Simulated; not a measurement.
# LiHg: response to strain

LiHg is deformed so: x and y strained by +4 %, z held. What stress and forces result, by LAPW, PAW and all-electron datasets made for the crystal?

Program: an electronic-structure code. Level of theory: DFT PBE, scalar-relativistic. These are calculated values, not measurements.

### 1 The starting structure

The structure is cubic, space group Pm-3m (No. 221). Conventional cell: a = 3.287 Å, b = 3.287 Å, c = 3.287 Å, α = 90.00°, β = 90.00°, γ = 90.00°. Li (site symmetry m-3m) is surrounded by 8 Hg at 2.85 Å. Hg (site symmetry m-3m) has 8 Li at 2.85 Å as nearest neighbours.

As a file:

```
CELL_PARAMETERS angstrom
3.28700 0.00000 0.00000
0.00000 3.28700 0.00000
0.00000 0.00000 3.28700
ATOMIC_POSITIONS crystal
Li 0.00000 0.00000 0.00000
Hg 0.50000 0.50000 0.50000
```

Atoms are numbered in the order of the input: Li1, Hg2.

### 2 After the deformation

Space group Pm-3m before, P4/mmm after.

### 3 LAPW, all electrons

File input.yaml:

```yaml
crystal:
  lattice:
    - [3.41848, 0.0, 0.0]
    - [0.0, 3.41848, 0.0]
    - [0.0, 0.0, 3.287]
  atoms:
    - { symbol: Li, position: [0.0, 0.0, 0.0] }
    - { symbol: Hg, position: [0.5, 0.5, 0.5] }
kpoints:
  mp_grid: { grid: [12, 12, 12] }
scf:
  occupations: { method: fermi_dirac, width: 0.05 }
hamiltonian:
  xc: pbe
  pseudopotentials: { kind: all_electron, lapw: { basis_error: 0.001 } }
output:
  forces: true
  stress: true
  eigenvalues: true
```

The program printed (excerpt; [...] marks lines left out):

```text
LAPW: plane waves up to 6.928 Å⁻¹, error target 1.0e-3 eV per atom; small_component_spin mean_spin; Li in spheres of 1.280 Å, 3 of its electrons in bands, Dirac shells []; Hg in spheres of 1.643 Å, 34 of its electrons in bands, Dirac shells []
[...]
Pseudopotentials: kind: all_electron
Pseudopotential: Li, LAPW, valence charge 3, Koelling and Harmon's equation, gaussian nucleus
Pseudopotential: Hg, LAPW, valence charge 34, Koelling and Harmon's equation, gaussian nucleus
Functional definition: PBE
[...]
Crystal: 2 atoms, lattice volume = 38.412 Å³
Basis set: ecut = 182.84358497094095 eV, 219 PW (Γ), exchange–correlation at level 2
Bands: 23, of which v1, the nominal top of the filled ones, is band 19 counted from 1 (18 counted from 0)
Symmetry: 16 space group operations
Space group: P4/mmm (ITA 123), of the structure as read, at distance tolerance 3.4e-5 Å
k-points: 196 of 1728
[...]
SCF iter   1: F=—  HF=-534035.553665 eV  |F-HF|=—  |Δ(HF+E_count)|=         —  Δρ=1.27e-2  dr2=9.81e-2  ethr=2.65e-4  ⟨swp⟩=3.0  Hψ=28835  notcnv=0
[...]
the basis was enlarged: its passes take 38.7 KiB over the memory plan, 1 of 1 planned eigensolver slots
[...]
SCF iter   9: F=-534035.297218 eV  HF=-534035.297218 eV  |F-HF|=1.05e-9  |Δ(HF+E_count)|=   1.09e-8  Δρ=4.00e-6  dr2=5.99e-9  ethr=3.46e-10  ⟨swp⟩=2.6  Hψ=13154  notcnv=0
[...]
SCF converged after 9 iterations
Free energy (F): -534035.297218 eV
[...]
E sigma→0 (E₀):  -534035.294631 eV
Entropy (-TS):   -0.005174 eV (-2.587 meV/atom)
Fermi energy:    12.049035 eV
[...]
--- Forces (eV/Å), atoms counted from 1 ---
  atom   1  Li    -0.00000000     0.00000000     0.00000000
  atom   2  Hg     0.00000000     0.00000000     0.00000000
[...]
--- Stress (GPa, compression-positive) ---
       -0.878748       0.000000       0.000000
        0.000000      -0.878748       0.000000
        0.000000       0.000000      -0.868596
  P = ⅓ Tr σ = -0.8754 GPa (-8.754 kbar)
--- Band table (eV; the first three rows and the last of 196) ---
  k-point 0: bands = ["-103.1763", "-81.1752", "-81.1720", "-81.1720", "-81.1710", "-81.1688", "-81.1688", "-81.1687", "-51.5937", "-51.5937", "-51.5925", "-34.4564", "4.1654", "4.3358", "4.3832", "5.3073", "5.3698", "5.3698", "16.6666", "16.6666", "17.6630", "21.5269", "21.6474"]
[...]
```

Wall time 39 s (1 thread, shared host).

In short: pressure -0.88 GPa; no gap.

### 4 PAW on the default files

input.yaml, as its differences from that of step 3:

```diff
@@ -14,3 +14,3 @@
   xc: pbe
-  pseudopotentials: { kind: all_electron, lapw: { basis_error: 0.001 } }
+  pseudopotentials: { kind: paw }
 output:
@@ -19 +19,2 @@
   eigenvalues: true
+  efg: { contact_densities: true }
```

The program printed (excerpt; [...] marks lines left out):

```text
Hg: output.efg is read without spin–orbit coupling, which moves field gradients at and beside such atoms by some per cent and up to a factor of two; PAW files take it under magnetization.noncollinear and magnetization.spin_orbit
[...]
Pseudopotentials: kind: paw
Pseudopotential: Li, paw, valence charge 3, recommended cutoff 420 eV (normal)
Pseudopotential: Hg, paw, valence charge 20, recommended cutoff 420 eV (normal)
[... 1 set-up line as earlier in the session ...]
[...]
Crystal: 2 atoms, lattice volume = 38.412 Å³
Basis set: ecut = 420 eV, 743 PW (Γ), exchange–correlation on 48×48×48 points (8 copies of the dense FFT grid, shifted against one another)
Bands: 16, of which v1, the nominal top of the filled ones, is band 12 counted from 1 (11 counted from 0)
[... 2 set-up lines as earlier in the session ...]
k-points: 196 of 1728
[...]
--- Forces (eV/Å), atoms counted from 1 ---
  atom   1  Li    -0.00000000     0.00000000     0.00000000
  atom   2  Hg     0.00000000     0.00000000     0.00000000
[...]
--- Stress (GPa, compression-positive) ---
       -0.871104       0.000000       0.000000
        0.000000      -0.871104       0.000000
        0.000000       0.000000      -0.860026
  P = ⅓ Tr σ = -0.8674 GPa (-8.674 kbar)
--- PAW observables at the nuclei: V_zz in 10²¹ V/m², potentials from the cell's mean, atoms counted from 1 ---
  atom   1  Li V_zz =    -0.002464   η = 0.0000   by run symmetry: allowed
            electrostatic potential = -172.413925 V   contact ρ = 94.527944 e/Å³
  atom   2  Hg V_zz =    -0.121312   η = 0.0000   by run symmetry: allowed
            electrostatic potential = -16789.443973 V   contact ρ = 14129607.176973 e/Å³
--- Band table (eV; the first three rows and the last of 196) ---
  k-point 0: bands = ["-105.0386", "-53.4583", "-53.4583", "-53.4572", "-36.3265", "2.2985", "2.4695", "2.5174", "3.4414", "3.5039", "3.5039", "14.8011", "14.8011", "15.7975", "19.6608", "19.7814"]
[...]
```

Run time: 7.5 s. Hardware: 1 thread, shared host.

Read from it: pressure -0.87 GPa; no gap; Vzz Li1 0 (by symmetry or below 0.004), Hg2 -0.12 (η = 0.00) (10²¹ V/m²).

### 5 All-electron PAW on datasets made for the crystal

input.yaml, as its differences from that of step 4:

```diff
@@ -14,3 +14,3 @@
   xc: pbe
-  pseudopotentials: { kind: paw }
+  pseudopotentials: { kind: all_electron, datasets: crystal }
 output:
```

The program printed (excerpt; [...] marks lines left out):

```text
[...]
Hg: output.efg is read without spin–orbit coupling, which moves field gradients at and beside such atoms by some per cent and up to a factor of two; PAW files take it under magnetization.noncollinear and magnetization.spin_orbit
[...]
[... 1 set-up line as earlier in the session ...]
Pseudopotential: Li, paw, valence charge 1, recommended cutoff 260 eV (normal), Koelling and Harmon's equation, gaussian nucleus
Pseudopotential: Hg, paw, valence charge 12, recommended cutoff 260 eV (normal), Koelling and Harmon's equation, gaussian nucleus
[... 1 set-up line as earlier in the session ...]
[...]
Crystal: 2 atoms, lattice volume = 38.412 Å³
Basis set: ecut = 260 eV, 373 PW (Γ), exchange–correlation on 36×36×36 points (8 copies of the dense FFT grid, shifted against one another)
Bands: 11, of which v1, the nominal top of the filled ones, is band 7 counted from 1 (6 counted from 0)
[... 1 set-up line as earlier in the session ...]
[...]
--- Forces (eV/Å), atoms counted from 1 ---
  atom   1  Li    -0.00000000     0.00000000     0.00000000
  atom   2  Hg     0.00000000    -0.00000000     0.00000000
[...]
--- Stress (GPa, compression-positive) ---
       -0.880632       0.000000       0.000000
        0.000000      -0.880632       0.000000
        0.000000       0.000000      -0.870283
  P = ⅓ Tr σ = -0.8772 GPa (-8.772 kbar)
--- PAW observables at the nuclei: V_zz in 10²¹ V/m², potentials from the cell's mean, atoms counted from 1 ---
  atom   1  Li V_zz =    +0.000894   η = 0.0000   by run symmetry: allowed
            electrostatic potential = -172.421676 V   contact ρ = 94.532753 e/Å³
  atom   2  Hg V_zz =    -0.115073   η = 0.0000   by run symmetry: allowed
            electrostatic potential = -16789.426683 V   contact ρ = 14120885.204984 e/Å³
--- Band table (eV; the first three rows and the last of 196) ---
  k-point 0: bands = ["4.1654", "4.3357", "4.3831", "5.3073", "5.3698", "5.3698", "16.6666", "16.6666", "17.6630"]
[...]
```

Run time: 13 s. Hardware: 1 thread, shared host.

Read from it: pressure -0.88 GPa; no gap; Vzz Li1 0 (by symmetry or below 0.004), Hg2 -0.12 (η = 0.00) (10²¹ V/m²).

### 6 Stress and forces compared

Stress (GPa, compression positive):

| method | xx | yy | zz | yz | xz | xy |
| --- | --- | --- | --- | --- | --- | --- |
| LAPW | -0.88 | -0.88 | -0.87 | 0.00 | 0.00 | 0.00 |
| PAW | -0.87 | -0.87 | -0.86 | 0.00 | 0.00 | 0.00 |
| crystal datasets | -0.88 | -0.88 | -0.87 | 0.00 | 0.00 | 0.00 |

```
          method  pressure (GPa)  Vzz Hg2 (10²¹ V/m²)  SCF cycles, all passes   time
            LAPW           -0.88                    –                       9   39 s
             PAW           -0.87                -0.12                       6  7.5 s
crystal datasets           -0.88                -0.12                       7   13 s
```

### 7 Summary of results

```
                                 quantity                                              value
                                 pressure  LAPW -0.88, PAW -0.87, crystal datasets -0.88 GPa
largest shear or deviatoric stress (LAPW)                                           0.01 GPa
```

**Reading.** The largest part of the stress beyond the pressure is 0.01 GPa in size, in the zz component; the atoms are carried along and not relaxed. No run of the undeformed cell stands beside it, so the pressure holds what the given cell had before the change. PAW: stress within 0.01 GPa of LAPW. Crystal datasets: stress within 0.01 GPa of LAPW. Spin-orbit coupling is left out, though the cell holds Hg; in elements this heavy it can shift bands and gaps by tenths of an eV.
